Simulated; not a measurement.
Wanted: the native input for a run.

```
Task                                : band structure
Functional                          : LDA
Potentials or basis                 : built-in PAW
Cutoff                              : 420 eV (not typed: the program's choice for these potentials)
k mesh                              : 6 × 6 × 4
Occupations                         : fermi-dirac, width 0.05 eV
Spin                                : spin-orbit coupling, no magnetisation
Path                                : [["G", "X", "M", "G", "Z", "R", "A", "Z"], ["X", "R"], ["M", "A"]]
Points for each segment of the path : 14
```

HfO2:

```
Hf O
1.0
     3.55802    0.00000    0.00000
     0.00000    3.55802    0.00000
     0.00000    0.00000    5.17186
Hf O
2 4
Direct
  0.00000 0.00000 0.00000
  0.50000 0.50000 0.50000
  0.00000 0.50000 0.19721
  0.50000 0.00000 0.30279
  0.50000 0.00000 0.80279
  0.00000 0.50000 0.69721
```

Measurements of this composition are mostly on another form, of space group No. 14.

The input as run:

input.yaml

```yaml
crystal:
  lattice:
    - [3.55801933, 0.0, 0.0]
    - [0.0, 3.55801933, 0.0]
    - [0.0, 0.0, 5.17186121]
  atoms:
    - { symbol: Hf, position: [0.0, 0.0, 0.0] }
    - { symbol: Hf, position: [0.5, 0.5, 0.5] }
    - { symbol: O, position: [0.0, 0.5, 0.19720788] }
    - { symbol: O, position: [0.5, 0.0, 0.30279212] }
    - { symbol: O, position: [0.5, 0.0, 0.80279212] }
    - { symbol: O, position: [0.0, 0.5, 0.69720788] }
hamiltonian:
  xc: lda
  pseudopotentials: { kind: paw_fr }
magnetization:
  noncollinear: true
  spin_orbit: true
kpoints:
  mp_grid: { grid: [6, 6, 4] }
  band_path:
    path:
      - [[0.0, 0.0, 0.0], [0.0, 0.5, 0.0], [0.5, 0.5, 0.0], [0.0, 0.0, 0.0], [0.0, 0.0, 0.5], [0.0, 0.5, 0.5], [0.5, 0.5, 0.5], [0.0, 0.0, 0.5]]
      - [[0.0, 0.5, 0.0], [0.0, 0.5, 0.5]]
      - [[0.5, 0.5, 0.0], [0.5, 0.5, 0.5]]
    npoints: 14
scf:
  occupations: { method: fermi_dirac, width: 0.05 }
  n_extra_bands: 15
output:
  forces: true
  stress: true
  eigenvalues: true
  fatbands: true
```

Potentials or basis: built-in PAW.

Run with:

```bash
$ dft run input.yaml --threads 2 --pin off --max-ram 5632MiB --backend cpu --events-out ev --progress --plain --runs-dir out
```

It gave:

| Property | Result |
| --- | --- |
| Pressure | -5.1 GPa |
| Largest force | 0.007 eV/Å |
| Band gap on the k mesh | 4.56 eV, indirect (least direct gap 4.62 eV) |
| Band gap along the path | 4.56 eV, indirect (least direct gap 4.62 eV) |

Caveat: the pressure holds a Pulay correction of +1.1 GPa for the finite cutoff; the PAW data sets come from PBE, with cores solved anew for the run's functional, which leaves a small shift of forces and pressure.

It took 66 s on 2 threads of Intel(R) Xeon(R) 6975P-C (Granite Rapids), with other jobs on the host, peak memory 1 GiB.
